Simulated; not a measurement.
# Monolayer Ba2N: simulated STM

The task: relax monolayer Ba2N and compute the vacuum tail of its states by energy, as an STM tip samples it.

Computed with an electronic-structure code (DFT PBE+D3(BJ), scalar-relativistic, plane waves, PAW, unless a step's input says otherwise).

### 1 The starting structure

It takes space group P-3m1 (No. 164, trigonal). Conventional cell: a = 3.991 Å, b = 3.991 Å, c = 19.934 Å, α = 90.00°, β = 90.00°, γ = 120.00°. Ba (site symmetry 3m) has 3 N at 2.73 Å as nearest neighbours. N (site symmetry -3m) has 6 Ba at 2.73 Å as nearest neighbours.

Structure file:

```cif
data_structure
_symmetry_space_group_name_H-M 'P 1'
_symmetry_Int_Tables_number 1
_cell_length_a 3.9908
_cell_length_b 3.9908
_cell_length_c 19.9336
_cell_angle_alpha 90.000
_cell_angle_beta 90.000
_cell_angle_gamma 120.000
_cell_volume 274.94
loop_
_atom_site_label
_atom_site_type_symbol
_atom_site_fract_x
_atom_site_fract_y
_atom_site_fract_z
_atom_site_occupancy
Ba1 Ba 0.00000 0.00000 0.42642 1
N1 N 0.66667 0.33333 0.50000 1
Ba2 Ba 0.33333 0.66667 0.57358 1
```

Free-standing sheet.

### 2 Relaxing the sheet and its cell in the plane

The input, input.yaml:

```yaml
crystal:
  lattice:
    - [3.99079819, 0.0, 0.0]
    - [-1.99539909, 3.45613261, 0.0]
    - [0.0, 0.0, 19.9335644107]
  atoms:
    - { symbol: Ba, position: [0.0, 0.0, 0.4264164614] }
    - { symbol: "N", position: [0.66666667, 0.33333333, 0.5] }
    - { symbol: Ba, position: [0.33333333, 0.66666667, 0.5735835386] }
basis:
  ecutwfc: 420.0
  fft_grid_basis: typed
kpoints:
  mp_grid: { grid: [12, 12, 1] }
hamiltonian:
  xc: pbe
  dispersion: d3bj
  pseudopotentials: { kind: paw }
scf:
  occupations: { method: gaussian, width: 0.05 }
output:
  forces: true
  eigenvalues: true
  stress: true
efield:
  axis: 3
  dipole_correction: true
  ramp_width: 0.04
relax:
  adjacent_minimum: "off"
  f_tol: 0.02
  max_steps: 60
  cell: { fix: [c, alpha, beta], stress_tol: 0.05 }
```

Command:

```sh
$ dft run input.yaml --threads 1 --pin off --max-ram 2211MiB --backend cpu --events-out ev --progress --plain --runs-dir out
```

Log (excerpt; [...] marks lines left out):

```text
Warning: RAYON_NUM_THREADS=1 ignored (pool sized by the plan → 1); use --threads N
[...]
Pseudopotentials: kind: paw
Pseudopotential: Ba, paw, valence charge 10, recommended cutoff 420 eV (normal), Ba.paw
Pseudopotential: N, paw, valence charge 5, recommended cutoff 420 eV (normal), N.paw
Functional definition: PBE
[...]
Crystal: 3 atoms, lattice volume = 274.938 Å³
Basis set: ecut = 420 eV, 5419 PW (Γ), exchange–correlation on 54×54×270 points (8 copies of the dense FFT grid, shifted against one another)
Bands: 17, of which v1, the nominal top of the filled ones, is band 13 counted from 1 (12 counted from 0)
Symmetry: 6 space group operations
k-points: 19 of 144 (time reversal used)
[...]
SCF iter   1: F=—  HF=-12284.377021 eV  |F-HF|=—  |Δ(HF+E_count)|=         —  Δρ=2.97e-3  dr2=7.49e-2  ethr=1.77e-3  p=0.000 e·Å  D=4.78e-14 V/Å  ΔV_dip=-0.00 eV  dr2_dipole=1.46e-10  V_vac-E_F(+/−)=3.14/3.14 eV  ⟨swp⟩=12.2  Hψ=2749  notcnv=0
[...]
relax step   1: F+E_penalty+E_count = -12284.36850819 eV  Δ(F+E_penalty+E_count) = +0.000e0 eV  max|allowed force component| = 2.453e-1 eV/Å  Δτ_max = 0.0000 Å  P = -0.003 GPa  Ω = 274.938 Å³  fix = [c, alpha, beta]  reactions: c +0.414 GPa  (10 SCF iters, dr2 threshold 1.00e-7 eV, accepted)
[...]
Dipole field:    D = -0.000000 V/Å  (p = -0.000000 e·Å, saw-weighted, corrected)
Work function:   Φ+ = 3.0359 eV   Φ− = 3.0359 eV
Levels:          The Fermi level and band energies are counted from a zero that moves with the ramp; work functions are not
[...]
--- Forces (eV/Å), atoms counted from 1 ---
  atom   1  Ba    -0.00000000    -0.00000000     0.00791169
  atom   2  N     -0.00000000    -0.00000000     0.00000010
  atom   3  Ba     0.00000000     0.00000000    -0.00791170
[...]
--- Stress (GPa, compression-positive) ---
       -0.011845       0.000000       0.000000
        0.000000      -0.011845      -0.000000
        0.000000      -0.000000      -0.019165
  P = ⅓ Tr σ = -0.0143 GPa (-0.143 kbar)
--- Band table (eV; the first three rows and the last of 19) ---
  k-point 0: bands = ["-26.9491", "-26.7853", "-13.5020", "-11.7659", "-11.6502", "-11.6502", "-11.5535", "-11.5535", "-9.8429", "-1.6702", "-0.7665", "-0.7665", "0.5251", "1.2573", "2.4814", "3.2341", "3.7732"]
[...]
--- Relaxed structure (5 steps of the walk, 4 accepted, 1 SCFs on fresh bases) ---
  F+E_penalty+E_count = -12284.38418017 eV   max|allowed force component| = 7.912e-3 eV/Å   (the final SCF, on the basis selected at the relaxed cell)
  cell:  # Å, volume = 266.9759 Å³
    - [3.9325857169591436, -2.844643177173616e-9, -1.5599103826365116e-80]
    - [-1.9662928560160384, 3.4057191348687805, -5.370901464447535e-81]
    - [-7.791567662997552e-80, -7.596180760481645e-80, 19.9335644107]
  atoms:
    - { symbol: Ba, position: [-6.019305127071168e-19, -5.903506383427201e-20, 0.4243520129522148] }
    - { symbol: N, position: [0.6666666666666666, 0.3333333333333333, 0.4999999991135304] }
    - { symbol: Ba, position: [0.33333333333333337, 0.6666666666666666, 0.5756479879342549] }
```

It took 2 min on 1 thread of Arm Neoverse N1, shared host; peak memory 0.44 GiB.

Step by step:

```
step  energy from step 1 (eV/cell)  largest force component (eV/Å)
   1                        0.0000                          0.2453
   2                        0.1872                          1.2634
   3                       -0.0123                          0.0240
   4                       -0.0149                          0.0390
   5                       -0.0170                          0.0078
   6                       -0.0157                          0.0079
```

Step 1 is the start. Step 6 repeats the geometry before it on a plane-wave basis chosen anew for that cell, so its energy need not be comparable with the rows above. Step 2 was tried and not accepted.

|  | before | after | change |
| --- | --- | --- | --- |
| a (Å) | 3.991 | 3.933 | -1.5 % |
| b (Å) | 3.991 | 3.933 | -1.5 % |
| γ (°) | 120.00 | 120.00 | +0.0 % |
| thickness between outer atoms (Å) | 2.934 | 3.016 | +2.8 % |

The cell repeats along c, and a dipole correction in the vacuum removes the field between the copies.

Read from this run: work function 3.04 eV.

### 3 The cell for the images

Clean surface before relaxation. Layers, bottom to top:

```tsv
plane	atoms per cell	height over the lowest (Å)
1	Ba	0.00
2	N	1.51
3	Ba	3.02
```

### 4 Relaxing the atoms

The input, input.yaml:

```yaml
crystal:
  lattice:
    - [3.932585717, -2.8e-09, 0.0]
    - [-1.966292856, 3.4057191349, 0.0]
    - [0.0, 0.0, 20.0158680624]
  atoms:
    - { symbol: Ba, position: [0.0, 0.0, 0.424663071] }
    - { symbol: "N", position: [0.6666666667, 0.3333333333, 0.4999999987] }
    - { symbol: Ba, position: [0.3333333333, 0.6666666667, 0.575336929] }
basis:
  ecutwfc: 420.0
  fft_grid_basis: typed
kpoints:
  mp_grid: { grid: [9, 9, 1] }
hamiltonian:
  xc: pbe
  dispersion: d3bj
  pseudopotentials: { kind: paw }
scf:
  occupations: { method: gaussian, width: 0.05 }
output:
  forces: true
  eigenvalues: true
efield:
  axis: 3
  dipole_correction: true
  ramp_width: 0.04
relax:
  adjacent_minimum: "off"
  f_tol: 0.04
  max_steps: 40
```

Command:

```sh
$ dft run input.yaml --threads 1 --pin off --max-ram 2211MiB --backend cpu --events-out ev --progress --plain --runs-dir out
```

Log (excerpt; [...] marks lines left out):

```text
Warning: RAYON_NUM_THREADS=1 ignored (pool sized by the plan → 1); use --threads N
[...]
[... 4 set-up lines as earlier in the session ...]
[...]
Crystal: 3 atoms, lattice volume = 268.078 Å³
Basis set: ecut = 420 eV, 5263 PW (Γ), exchange–correlation on 54×54×270 points (8 copies of the dense FFT grid, shifted against one another)
Bands: 17, of which v1, the nominal top of the filled ones, is band 13 counted from 1 (12 counted from 0)
[... 1 set-up line as earlier in the session ...]
k-points: 12 of 81 (time reversal used)
[...]
Work function:   Φ+ = 3.0869 eV   Φ− = 3.0869 eV
Levels:          The Fermi level and band energies are counted from a zero that moves with the ramp; work functions are not
[...]
--- Forces (eV/Å), atoms counted from 1 ---
  atom   1  Ba    -0.00000000     0.00000000    -0.01513989
  atom   2  N      0.00000000     0.00000000     0.00000018
  atom   3  Ba     0.00000000    -0.00000000     0.01513981
[...]
--- Band table (eV; the first three rows and the last of 12) ---
  k-point 0: bands = ["-27.0221", "-26.8580", "-13.5717", "-11.8352", "-11.7237", "-11.7237", "-11.6267", "-11.6267", "-9.9097", "-1.7390", "-0.8366", "-0.8366", "0.4798", "1.2256", "2.4370", "3.1735", "3.7020"]
[...]
--- Relaxed structure (2 steps of the walk, 2 accepted, 0 SCFs on fresh bases) ---
  F+E_penalty+E_count = -12284.38152986 eV   max|allowed force component| = 1.514e-2 eV/Å
  atoms:
    - { symbol: Ba, position: [0.0, 0.0, 0.42466307100000006] }
    - { symbol: N, position: [0.6666666666666666, 0.33333333333333337, 0.49999999870000006] }
    - { symbol: Ba, position: [0.33333333333333326, 0.6666666666666666, 0.5753369290000001] }
```

Run time: 21 s. Hardware: 1 thread of Arm Neoverse N1, shared host; peak memory 0.4 GiB.

Step by step:

| step | energy from step 1 (eV/cell) | largest force component (eV/Å) |
| --- | --- | --- |
| 1 | 0.0000 | 0.0159 |
| 2 | 0.0000 | 0.0151 |

Step 1 is the start.

From the log: work function 3.09 eV.

(Continued in part 2 of 2.)
